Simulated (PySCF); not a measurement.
# Si3NH9: core binding energies at several levels of theory, part 3 of 3

PySCF 2.14.0. Atoms count from 0. Earlier steps stand in the parts before.

### 14 Core-electron binding energies: SCAN, X2C

Job settings and geometry (Å):

```
{"job": {"kind": "xps", "basis": "unc-def2-TZVP"}, "charge": 0, "multiplicity": 1}
Si     0.236772     1.782750     0.611010
N     -0.020244     0.144909     0.027709
Si    -1.653576    -0.395964    -0.331915
Si     1.300414    -1.014875     0.070708
H     -0.751920     2.688340    -0.046220
H      0.059881     1.897509     2.093040
H      1.629356     2.201868     0.274336
H     -2.423357     0.743279    -0.913626
H     -1.583241    -1.524874    -1.305576
H     -2.379881    -0.874678     0.886630
H      1.439725    -1.675386     1.407151
H      1.043810    -2.074242    -0.949119
H      2.578373    -0.304051    -0.228606
```

With the program's defaults for keys left out, this is: delta-SCF UKS SCAN, unc-def2-TZVP on the ionised atom, pcseg-1 elsewhere, spin-free X2C.

The program printed:

```text
ground state, core basis on atom 0 (Si), 158 functions
  cycle   1  E = -930.33295022  |g| = 5.10e-01
  cycle   2  E = -930.17385824  |g| = 9.45e-01
  cycle   3  E = -930.38629812  |g| = 9.67e-02
  cycle   4  E = -930.38902584  |g| = 2.18e-02
  cycle   5  E = -930.38917398  |g| = 3.18e-03
  cycle   6  E = -930.38917533  |g| = 1.10e-03
  cycle   7  E = -930.38917383  |g| = 2.82e-04
  E(ground) = -930.44514570 Eh
hole in Si 1s of atom 0
  cycle   1  E = -861.44918465  |g| = 4.35e+00
  cycle   2  E = -861.48868644  |g| = 2.16e+00
  cycle   3  E = -862.16613624  |g| = 7.42e-01
  cycle   4  E = -862.45452380  |g| = 3.13e-01
  cycle   5  E = -862.48912587  |g| = 1.77e-01
  cycle   6  E = -862.50413685  |g| = 3.71e-02
  cycle   7  E = -862.50472892  |g| = 8.39e-03
  cycle   8  E = -862.50476645  |g| = 1.87e-03
  cycle   9  E = -862.50476936  |g| = 3.38e-04
  E(ion) = -862.56904109 Eh   <S^2> = 0.7523   hole on atom = 1.000   binding energy = 1847.003 eV
hole in Si 2p of atom 0
  cycle   1  E = -926.10742797  |g| = 1.24e+00
  cycle   2  E = -925.98402768  |g| = 1.09e+00
  cycle   3  E = -926.38972674  |g| = 2.64e-01
  cycle   4  E = -926.42036007  |g| = 1.49e-01
  cycle   5  E = -926.42922830  |g| = 6.26e-02
  cycle   6  E = -926.43130138  |g| = 6.89e-03
  cycle   7  E = -926.43132225  |g| = 2.11e-03
  cycle   8  E = -926.43132378  |g| = 2.43e-04
  E(ion) = -926.49785472 Eh   <S^2> = 0.7517   hole on atom = 1.003   binding energy = 107.411 eV
  2p3/2 = 107.184 eV   2p1/2 = 107.806 eV
ground state, core basis on atom 1 (N), 145 functions
  cycle   1  E = -930.31529437  |g| = 1.47e-01
  cycle   2  E = -930.31525154  |g| = 2.58e-02
  cycle   3  E = -930.31485666  |g| = 4.90e-02
  cycle   4  E = -930.31544160  |g| = 4.39e-03
  cycle   5  E = -930.31544379  |g| = 3.18e-04
  E(ground) = -930.41116120 Eh
hole in N 1s of atom 1
  cycle   1  E = -914.73679211  |g| = 1.88e+00
  cycle   2  E = -913.78255156  |g| = 2.23e+00
  cycle   3  E = -915.39494562  |g| = 4.45e-01
  cycle   4  E = -915.46491695  |g| = 1.24e-01
  cycle   5  E = -915.47211934  |g| = 1.69e-02
  cycle   6  E = -915.47231647  |g| = 5.31e-03
  cycle   7  E = -915.47233770  |g| = 1.35e-03
  cycle   8  E = -915.47234060  |g| = 3.05e-04
  E(ion) = -915.56572806 Eh   <S^2> = 0.7673   hole on atom = 1.000   binding energy = 403.965 eV
```

Run time: 12 s. Hardware: 1 thread of Intel Xeon 6975P-C, shared host; peak memory 0.49 GiB.

The holes in one table. −ε is the ground-state orbital energy:

| hole | stands for | environment | ΔSCF (eV; 2p as the shell's mean) | −ε (eV) | ⟨S²⟩ | measured (eV) |
| --- | --- | --- | --- | --- | --- | --- |
| Si1s on Si0 | Si0, Si2, Si3 | silicon bonded to N, 3 H | 1847.00 | 1793.8 | 0.752 | – |
| Si2p on Si0 | Si0, Si2, Si3 | silicon bonded to N, 3 H | 107.39 | 96.6 | 0.752 | 107.47 |
| N1s on N1 | N1 | nitrogen bonded to 3 Si | 403.96 | 385.8 | 0.767 | 403.91 |

Measured: gas; Beach, A photoelectron spectroscopic study of bonding in inorganic and organometallic compounds, PhD thesis, LBL 1985.

Each hole run stands for the others of its class of like atoms.

With the spin-orbit splitting: Si0 2p3/2 107.18, 2p1/2 107.81 eV. The table gives each 2p level as the mean over the whole 2p shell (two parts 2p3/2, one part 2p1/2), which differs a little from the single hole in the log.

### 15 Core holes by ΔSCF: SCAN, non-relativistic

Same as in step 14 but for these lines:

```diff
@@ -1,2 +1,2 @@
-{"job": {"kind": "xps", "basis": "unc-def2-TZVP"}, "charge": 0, "multiplicity": 1}
+{"job": {"kind": "xps", "x2c": false}, "charge": 0, "multiplicity": 1}
 Si     0.236772     1.782750     0.611010
```

Method: delta-SCF UKS SCAN, pcX-2 on the ionised atom, pcseg-1 elsewhere, non-relativistic.

The program printed:

```text
ground state, core basis on atom 0 (Si), 155 functions
  cycle   1  E = -928.60004783  |g| = 5.83e-01
  cycle   2  E = -928.44836549  |g| = 9.33e-01
  cycle   3  E = -928.64937469  |g| = 1.62e-01
  cycle   4  E = -928.65608803  |g| = 3.47e-02
  cycle   5  E = -928.65641219  |g| = 4.34e-03
  cycle   6  E = -928.65641286  |g| = 1.52e-03
  cycle   7  E = -928.65641578  |g| = 3.84e-04
  E(ground) = -928.71407917 Eh
hole in Si 1s of atom 0
  cycle   1  E = -859.88282324  |g| = 4.32e+00
  cycle   2  E = -859.95105387  |g| = 2.13e+00
  cycle   3  E = -860.61512519  |g| = 7.19e-01
  cycle   4  E = -860.88668563  |g| = 2.97e-01
  cycle   5  E = -860.91789529  |g| = 1.69e-01
  cycle   6  E = -860.93185343  |g| = 3.01e-02
  cycle   7  E = -860.93222282  |g| = 7.06e-03
  cycle   8  E = -860.93225047  |g| = 1.69e-03
  cycle   9  E = -860.93225471  |g| = 3.43e-04
  E(ion) = -860.99678390 Eh   <S^2> = 0.7523   hole on atom = 1.000   binding energy = 1842.681 eV
hole in Si 2p of atom 0
  cycle   1  E = -924.37421909  |g| = 1.23e+00
  cycle   2  E = -924.26497743  |g| = 1.07e+00
  cycle   3  E = -924.65961791  |g| = 2.51e-01
  cycle   4  E = -924.68769725  |g| = 1.37e-01
  cycle   5  E = -924.69509112  |g| = 5.86e-02
  cycle   6  E = -924.69688785  |g| = 6.35e-03
  cycle   7  E = -924.69690291  |g| = 2.09e-03
  cycle   8  E = -924.69690681  |g| = 2.11e-04
  E(ion) = -924.76495385 Eh   <S^2> = 0.7517   hole on atom = 1.003   binding energy = 107.461 eV
  2p3/2 = 107.234 eV   2p1/2 = 107.851 eV
ground state, core basis on atom 1 (N), 144 functions
  cycle   1  E = -928.63367517  |g| = 4.79e-02
  cycle   2  E = -928.63369482  |g| = 1.78e-02
  cycle   3  E = -928.63367274  |g| = 2.26e-02
  cycle   4  E = -928.63380122  |g| = 4.81e-03
  cycle   5  E = -928.63380519  |g| = 4.13e-04
  E(ground) = -928.72963997 Eh
hole in N 1s of atom 1
  cycle   1  E = -913.06424209  |g| = 1.87e+00
  cycle   2  E = -912.11814938  |g| = 2.23e+00
  cycle   3  E = -913.72354515  |g| = 4.35e-01
  cycle   4  E = -913.79161622  |g| = 1.21e-01
  cycle   5  E = -913.79861330  |g| = 1.41e-02
  cycle   6  E = -913.79875164  |g| = 5.05e-03
  cycle   7  E = -913.79877205  |g| = 1.23e-03
  cycle   8  E = -913.79877361  |g| = 2.94e-04
  E(ion) = -913.89244523 Eh   <S^2> = 0.7672   hole on atom = 1.000   binding energy = 403.741 eV
```

It took 12 s on 1 thread of Intel Xeon 6975P-C, shared host; peak memory 0.49 GiB.

Binding energies by hole, beside the orbital energy of the ground state; the difference holds orbital relaxation and, for a density functional, its self-interaction error:

| hole | stands for | environment | ΔSCF (eV; 2p as the shell's mean) | −ε (eV) | ⟨S²⟩ | measured (eV) |
| --- | --- | --- | --- | --- | --- | --- |
| Si1s on Si0 | Si0, Si2, Si3 | silicon bonded to N, 3 H | 1842.68 | 1789.6 | 0.752 | – |
| Si2p on Si0 | Si0, Si2, Si3 | silicon bonded to N, 3 H | 107.44 | 96.6 | 0.752 | 107.47 |
| N1s on N1 | N1 | nitrogen bonded to 3 Si | 403.74 | 385.6 | 0.767 | 403.91 |

Measured: gas; Beach, A photoelectron spectroscopic study of bonding in inorganic and organometallic compounds, PhD thesis, LBL 1985.

Each hole run stands for the others of its class of like atoms.

With the spin-orbit splitting: Si0 2p3/2 107.23, 2p1/2 107.85 eV. The table gives each 2p level as the mean over the whole 2p shell (two parts 2p3/2, one part 2p1/2), which differs a little from the single hole in the log.

### 16 Summary of results

The summary covers parts 1 to 3.

| quantity | value |
| --- | --- |
| rotational constants (main isotopes) | 3.05, 3.03, 1.61 GHz |
| Si1s binding energies, SCAN/pcX-2 | Si0 1847.03 eV |
| Si2p binding energies, SCAN/pcX-2 | Si0 107.39 eV |
| N1s binding energies, SCAN/pcX-2 | N1 403.95 eV |
| Si1s binding energies, r2SCAN/pcX-2 | Si0 1846.75 eV |
| Si2p binding energies, r2SCAN/pcX-2 | Si0 107.42 eV |
| N1s binding energies, r2SCAN/pcX-2 | N1 403.88 eV |
| Si1s binding energies, B3LYP/pcX-2 | Si0 1845.69 eV |
| Si2p binding energies, B3LYP/pcX-2 | Si0 107.35 eV |
| N1s binding energies, B3LYP/pcX-2 | N1 403.72 eV |
| Si1s binding energies, PBE0/pcX-2 | Si0 1844.83 eV |
| Si2p binding energies, PBE0/pcX-2 | Si0 107.00 eV |
| N1s binding energies, PBE0/pcX-2 | N1 403.37 eV |
| Si1s binding energies, PBE/pcX-2 | Si0 1843.66 eV |
| Si2p binding energies, PBE/pcX-2 | Si0 106.66 eV |
| N1s binding energies, PBE/pcX-2 | N1 403.07 eV |
| Si1s binding energies, TPSS/pcX-2 | Si0 1846.07 eV |
| Si2p binding energies, TPSS/pcX-2 | Si0 106.87 eV |
| N1s binding energies, TPSS/pcX-2 | N1 403.80 eV |
| Si1s binding energies, HF/pcX-2 | Si0 1848.01 eV |
| Si2p binding energies, HF/pcX-2 | Si0 106.88 eV |
| N1s binding energies, HF/pcX-2 | N1 403.31 eV |
| Si1s binding energies, CAM-B3LYP/pcX-2 | Si0 1846.15 eV |
| Si2p binding energies, CAM-B3LYP/pcX-2 | Si0 107.33 eV |
| N1s binding energies, CAM-B3LYP/pcX-2 | N1 403.68 eV |
| Si1s binding energies, SCAN/pcX-1 | Si0 1847.14 eV |
| Si2p binding energies, SCAN/pcX-1 | Si0 107.60 eV |
| N1s binding energies, SCAN/pcX-1 | N1 404.01 eV |
| Si1s binding energies, SCAN/cc-pCVTZ | Si0 1846.60 eV |
| Si2p binding energies, SCAN/cc-pCVTZ | Si0 107.42 eV |
| N1s binding energies, SCAN/cc-pCVTZ | N1 404.07 eV |
| Si1s binding energies, SCAN/def2-TZVP | Si0 1850.88 eV |
| Si2p binding energies, SCAN/def2-TZVP | Si0 107.65 eV |
| N1s binding energies, SCAN/def2-TZVP | N1 404.60 eV |
| Si1s binding energies, SCAN/unc-def2-TZVP | Si0 1847.00 eV |
| Si2p binding energies, SCAN/unc-def2-TZVP | Si0 107.39 eV |
| N1s binding energies, SCAN/unc-def2-TZVP | N1 403.96 eV |
| Si1s binding energies, SCAN/pcX-2, non-relativistic | Si0 1842.68 eV |
| Si2p binding energies, SCAN/pcX-2, non-relativistic | Si0 107.44 eV |
| N1s binding energies, SCAN/pcX-2, non-relativistic | N1 403.74 eV |

What this shows: Relaxing lowered the energy by 0.224 eV in 3 steps; the close pair that moved most is Si3–H12, from 1.414 to 1.493 Å. No frequency check was run at this level, so the end point may be a saddle. At PBE0/pcX-2, against 2 measured binding energies, the mean signed error is -0.50 eV. At HF/pcX-2, against 2 measured binding energies, the mean signed error is -0.59 eV. At CAM-B3LYP/pcX-2, against 2 measured binding energies, the mean signed error is -0.18 eV. At SCAN/pcX-1, against 2 measured binding energies, the mean signed error is +0.12 eV. At SCAN/cc-pCVTZ, against 2 measured binding energies, the mean signed error is +0.05 eV. At SCAN/def2-TZVP, against 2 measured binding energies, the mean signed error is +0.44 eV. At SCAN/pcX-2, non-relativistic, against 2 measured binding energies, the mean signed error is -0.10 eV.
